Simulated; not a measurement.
**CaC2: a listed cell, distorted in several ways**

Aim: see how energy, forces, stress and gap of CaC2 answer to moves of single atoms, random distortions, further strains and shifts, swapped elements. Nothing is relaxed unless a step says so.

Program: an electronic-structure code. Level of theory: DFT PBE, scalar-relativistic, plane waves, PAW. These are calculated values, not measurements.

### Step 1. Starting point

It takes space group Cmcm (No. 63, orthorhombic). Conventional cell: a = 3.740 Å, b = 8.727 Å, c = 4.747 Å, α = 90.00°, β = 90.00°, γ = 90.00°. Ca (site symmetry m2m) is surrounded by 10 C at 2.62 to 2.69 Å. Around C (site symmetry m) lie 2 C at 1.39 to 1.46 Å.

As a file:

```
CELL_PARAMETERS angstrom
1.86979 -4.36338 0.00000
1.86979 4.36338 0.00000
0.00000 0.00000 4.74664
ATOMIC_POSITIONS crystal
Ca 0.85448 0.14552 0.25000
Ca 0.14552 0.85448 0.75000
C 0.56193 0.43807 0.39679
C 0.43807 0.56193 0.60321
C 0.56193 0.43807 0.10321
C 0.43807 0.56193 0.89679
```

The structure comes from the Materials Project (structure only).

### Step 2. A change within a subgroup

What differs from the listed cell: strain xx, yy, zz, yz, xz, xy = +0.1, +1.8, -1.4, +0.1, +0.5, -2.0 %; atoms moved by 0.25 Å root mean square, at most 0.30 Å.

input.yaml

```yaml
crystal:
  lattice:
    - [1.9589626434, -4.4774388079, 0.0047176012]
    - [1.7844275038, 4.4026472923, 0.0127462177]
    - [0.0221667956, 0.0043669062, 4.6808487887]
  atoms:
    - { symbol: Ca, position: [0.791888714, 0.0954349262, 0.2432850228] }
    - { symbol: Ca, position: [0.208111286, 0.9045650738, 0.7567149772] }
    - { symbol: C, position: [0.5886637494, 0.4544018161, 0.3547993523] }
    - { symbol: C, position: [0.4113362506, 0.5455981839, 0.6452006477] }
    - { symbol: C, position: [0.5712255446, 0.3813578181, 0.1020256855] }
    - { symbol: C, position: [0.4287744554, 0.6186421819, 0.8979743145] }
basis:
  ecutwfc: 420
kpoints:
  mp_grid: { grid: [10, 10, 8] }
hamiltonian:
  xc: pbe
scf:
  occupations: { method: gaussian, width: 0.1 }
output:
  forces: true
  stress: true
  eigenvalues: true
```

The log of the run, shortened:

```text
Warning: RAYON_NUM_THREADS=1 ignored (pool sized by the plan → 1); use --threads N
[...]
Pseudopotentials: kind: paw
Pseudopotential: Ca, paw, valence charge 10, recommended cutoff 420 eV (normal), Ca.paw
Pseudopotential: C, paw, valence charge 4, recommended cutoff 420 eV (normal), C.paw
Functional definition: PBE
[...]
Crystal: 6 atoms, lattice volume = 77.767 Å³
Basis set: ecut = 420 eV, 1523 PW (Γ), exchange–correlation on 72×64×64 points (8 copies of the dense FFT grid, shifted against one another)
Bands: 24, of which v1, the nominal top of the filled ones, is band 18 counted from 1 (17 counted from 0)
Symmetry: 2 space group operations
Space group: P-1 (ITA 2), of the structure as read, at distance tolerance 4.3e-5 Å
k-points: 404 of 800
[...]
SCF iter   1: F=—  HF=-4633.556048 eV  |F-HF|=—  |Δ(HF+E_count)|=         —  Δρ=1.04e-2  dr2=9.26e-2  ethr=1.77e-3  ⟨swp⟩=8.1  Hψ=53292  notcnv=0
[...]
SCF iter   8: F=-4633.543935 eV  HF=-4633.543935 eV  |F-HF|=4.73e-9  |Δ(HF+E_count)|=   9.85e-8  Δρ=3.15e-6  dr2=7.92e-9  ethr=2.78e-10  ⟨swp⟩=9.9  Hψ=46941  notcnv=0
[...]
SCF converged after 8 iterations
Free energy (F): -4633.543935 eV
[...]
E sigma→0 (E₀):  -4633.541706 eV
Entropy (-TS):   -0.004459 eV (-0.743 meV/atom)
Fermi energy:    9.639801 eV
[...]
--- Forces (eV/Å), atoms counted from 1 ---
  atom   1  Ca     1.43971386    -1.10052371     1.04987306
  atom   2  Ca    -1.43971386     1.10052371    -1.04987306
  atom   3  C      1.48796560    -0.02586562    10.52527926
  atom   4  C     -1.48796560     0.02586562   -10.52527926
  atom   5  C     -0.55621000     1.03351936    -5.48804959
  atom   6  C      0.55621000    -1.03351936     5.48804959
[...]
--- Stress (GPa, compression-positive) ---
        3.302991       2.503225       9.609122
        2.503226       9.745083      -4.870040
        9.609121      -4.870042      43.925902
  P = ⅓ Tr σ = 18.9913 GPa (189.913 kbar)
--- Band table (eV; the first three rows and the last of 404) ---
  k-point 0: bands = ["-30.9939", "-30.9171", "-12.2899", "-12.2526", "-12.0613", "-12.0601", "-11.9808", "-11.9028", "-7.1617", "-5.4738", "0.2747", "2.8531", "3.9028", "4.2438", "4.9971", "6.2046", "6.4024", "9.7060", "9.7757", "11.0372", "11.4357", "12.1754", "12.2744", "13.5118"]
[...]
```

Run time: 72 s. Hardware: 1 thread of an Arm CPU, shared host; peak memory 0.75 GiB.

### Step 3. One element swapped, cell strained: Ca → Ba, first probe

Against the listed cell: Ba takes all sites of Ca, and lengths are scaled by 1.071 as a first guess of the size; strain xx, yy, zz, yz, xz, xy = -1.1, -0.5, -6.8, +0.0, +0.0, +0.0 %; atoms moved by 0.10 Å root mean square, at most 0.11 Å.

input.yaml

```yaml
crystal:
  lattice:
    - [1.9814267455, -4.6526038625, 0.0]
    - [1.9814267455, 4.6526038625, 0.0]
    - [0.0, 0.0, 4.7405388221]
  atoms:
    - { symbol: Ba, position: [0.8447674511, 0.1552325489, 0.25] }
    - { symbol: Ba, position: [0.1552325489, 0.8447674511, 0.75] }
    - { symbol: C, position: [0.5598144151, 0.4401855849, 0.4189548499] }
    - { symbol: C, position: [0.4401855849, 0.5598144151, 0.5810451501] }
    - { symbol: C, position: [0.5598144151, 0.4401855849, 0.0810451501] }
    - { symbol: C, position: [0.4401855849, 0.5598144151, 0.9189548499] }
basis:
  ecutwfc: 420
kpoints:
  mp_grid: { grid: [6, 6, 4] }
hamiltonian:
  xc: pbe
scf:
  occupations: { method: gaussian, width: 0.1 }
output:
  forces: true
  stress: true
  eigenvalues: true
```

The log of the run, shortened:

```text
[...]
SCF converged after 6 iterations
Free energy (F): -12899.617373 eV
[...]
E sigma→0 (E₀):  -12899.610434 eV
Entropy (-TS):   -0.013879 eV (-2.313 meV/atom)
Fermi energy:    12.027822 eV
[...]
--- Forces (eV/Å), atoms counted from 1 ---
  atom   1  Ba     0.00000000     0.58736847     0.00000000
  atom   2  Ba     0.00000000    -0.58736847    -0.00000000
  atom   3  C      0.00000000    -0.81230028    -3.14006506
  atom   4  C      0.00000000     0.81230028     3.14006506
  atom   5  C      0.00000000    -0.81230028     3.14006506
  atom   6  C      0.00000000     0.81230028    -3.14006506
[...]
--- Stress (GPa, compression-positive) ---
       23.774601      -0.000000       0.000000
       -0.000000      23.272742       0.000000
        0.000000       0.000000       7.612038
  P = ⅓ Tr σ = 18.2198 GPa (182.198 kbar)
--- Band table (eV; the first three rows and the last of 39) ---
  k-point 0: bands = ["-15.1251", "-14.5291", "-4.2263", "-2.4079", "-0.6822", "-0.2511", "-0.2418", "0.0746", "0.4643", "0.8226", "0.9262", "6.0294", "6.7875", "7.3121", "8.6983", "9.6748", "11.5588", "12.1162", "12.5159", "12.8410", "14.0999", "14.6598", "15.6803", "17.1186"]
[...]
```

Run time: 10 s. Hardware: 1 thread of an Arm CPU, shared host; peak memory 0.37 GiB.

### Step 4. Substitution of an element, cell strained: Ca → Ba

input.yaml: that of step 3 with these lines changed.

```diff
@@ -15,3 +15,3 @@
 kpoints:
-  mp_grid: { grid: [6, 6, 4] }
+  mp_grid: { grid: [10, 10, 8] }
 hamiltonian:
```

The log of the run, shortened:

```text
Warning: RAYON_NUM_THREADS=1 ignored (pool sized by the plan → 1); use --threads N
[...]
Pseudopotentials: kind: paw
Pseudopotential: Ba, paw, valence charge 10, recommended cutoff 420 eV (normal), Ba.paw
Pseudopotential: C, paw, valence charge 4, recommended cutoff 420 eV (normal), C.paw
Functional definition: PBE
[...]
Crystal: 6 atoms, lattice volume = 87.404 Å³
Basis set: ecut = 420 eV, 1719 PW (Γ), exchange–correlation on 72×72×64 points (8 copies of the dense FFT grid, shifted against one another)
Bands: 24, of which v1, the nominal top of the filled ones, is band 18 counted from 1 (17 counted from 0)
Symmetry: 8 space group operations
Space group: Cmcm (ITA 63), of the structure as read, at distance tolerance 4.4e-5 Å
k-points: 155 of 800
[...]
SCF iter   1: F=—  HF=-12899.623930 eV  |F-HF|=—  |Δ(HF+E_count)|=         —  Δρ=6.18e-3  dr2=1.73e-2  ethr=1.77e-3  ⟨swp⟩=7.2  Hψ=21460  notcnv=0  defer=1
[...]
SCF iter   7: F=-12899.627103 eV  HF=-12899.627103 eV  |F-HF|=1.35e-9  |Δ(HF+E_count)|=   1.27e-8  Δρ=2.18e-6  dr2=7.25e-9  ethr=2.78e-10  ⟨swp⟩=8.5  Hψ=18762  notcnv=0
[...]
SCF converged after 7 iterations
Free energy (F): -12899.627103 eV
[...]
E sigma→0 (E₀):  -12899.621137 eV
Entropy (-TS):   -0.011933 eV (-1.989 meV/atom)
Fermi energy:    12.080487 eV
[...]
--- Forces (eV/Å), atoms counted from 1 ---
  atom   1  Ba     0.00000000     0.63633878     0.00000000
  atom   2  Ba     0.00000000    -0.63633878    -0.00000000
  atom   3  C      0.00000000    -0.85931029    -3.08284791
  atom   4  C     -0.00000000     0.85931029     3.08284791
  atom   5  C      0.00000000    -0.85931029     3.08284791
  atom   6  C      0.00000000     0.85931029    -3.08284791
[...]
--- Stress (GPa, compression-positive) ---
       24.558334      -0.000000       0.000000
       -0.000000      23.837090       0.000000
        0.000000       0.000000       7.074264
  P = ⅓ Tr σ = 18.4899 GPa (184.899 kbar)
--- Band table (eV; the first three rows and the last of 155) ---
[... band rows left out ...]
[...]
```

Run time: 39 s. Hardware: 1 thread of an Arm CPU, shared host; peak memory 0.52 GiB.

### Step 5. A change within a subgroup

What differs from the listed cell: strain xx, yy, zz, yz, xz, xy = +5.5, +3.9, +5.3, -0.7, -0.4, -0.3 %; atoms moved by 0.15 Å root mean square, at most 0.24 Å.

input.yaml

```yaml
crystal:
  lattice:
    - [1.9866700971, -4.5394026548, 0.0220235413]
    - [1.9581336017, 4.527174242, -0.0373184062]
    - [-0.0194137461, -0.0322771328, 4.9982564169]
  atoms:
    - { symbol: Ca, position: [0.8368741783, 0.117537763, 0.2265117923] }
    - { symbol: Ca, position: [0.1555977274, 0.8729884028, 0.739592632] }
    - { symbol: C, position: [0.558604043, 0.4438507809, 0.3985368764] }
    - { symbol: C, position: [0.4859336554, 0.5912355256, 0.6087946298] }
    - { symbol: C, position: [0.5407442368, 0.4218611473, 0.0798415006] }
    - { symbol: C, position: [0.4222461591, 0.5525263804, 0.946722569] }
basis:
  ecutwfc: 420
kpoints:
  mp_grid: { grid: [8, 8, 6] }
hamiltonian:
  xc: pbe
scf:
  occupations: { method: gaussian, width: 0.1 }
output:
  forces: true
  stress: true
  eigenvalues: true
```

The log of the run, shortened:

```text
Warning: RAYON_NUM_THREADS=1 ignored (pool sized by the plan → 1); use --threads N
[...]
Pseudopotentials: kind: paw
Pseudopotential: Ca, paw, valence charge 10, recommended cutoff 420 eV (normal), Ca.paw
Pseudopotential: C, paw, valence charge 4, recommended cutoff 420 eV (normal), C.paw
Functional definition: PBE
[...]
Crystal: 6 atoms, lattice volume = 89.377 Å³
Basis set: ecut = 420 eV, 1757 PW (Γ), exchange–correlation on 72×72×72 points (8 copies of the dense FFT grid, shifted against one another)
Bands: 24, of which v1, the nominal top of the filled ones, is band 18 counted from 1 (17 counted from 0)
Symmetry: 1 space group operations
Space group: P1 (ITA 1), of the structure as read, at distance tolerance 4.5e-5 Å
k-points: 196 of 384 (time reversal used)
[...]
SCF iter   1: F=—  HF=-4635.521620 eV  |F-HF|=—  |Δ(HF+E_count)|=         —  Δρ=9.60e-3  dr2=1.26e-1  ethr=1.77e-3  ⟨swp⟩=8.6  Hψ=26306  notcnv=0  defer=1
[...]
SCF iter   9: F=-4635.492785 eV  HF=-4635.492785 eV  |F-HF|=5.27e-9  |Δ(HF+E_count)|=   7.30e-8  Δρ=3.44e-6  dr2=1.58e-8  ethr=2.78e-10  ⟨swp⟩=9.6  Hψ=22470  notcnv=0
[...]
SCF converged after 9 iterations
Free energy (F): -4635.492785 eV
[...]
E sigma→0 (E₀):  -4635.487525 eV
Entropy (-TS):   -0.010519 eV (-1.753 meV/atom)
Fermi energy:    7.745888 eV
[...]
--- Forces (eV/Å), atoms counted from 1 ---
  atom   1  Ca     0.25286312     0.83881477     0.56803606
  atom   2  Ca    -0.02932215    -0.66253213     0.26552558
  atom   3  C     -0.42280738     0.73613575     0.19706244
  atom   4  C     -0.87625966    -0.08157474    -0.10251322
  atom   5  C      0.65160809    -4.03943832     4.68254638
  atom   6  C      0.42391925     3.20856308    -5.61067678
[...]
--- Stress (GPa, compression-positive) ---
       -5.617448       0.065998       1.430312
        0.065998      -0.391936      -7.381575
        1.430312      -7.381574     -18.101733
  P = ⅓ Tr σ = -8.0370 GPa (-80.370 kbar)
--- Band table (eV; the first three rows and the last of 196) ---
[... band rows left out ...]
[...]
```

Run time: 80 s. Hardware: 1 thread of an Arm CPU, shared host; peak memory 0.55 GiB.

[end of part 1 of 2]
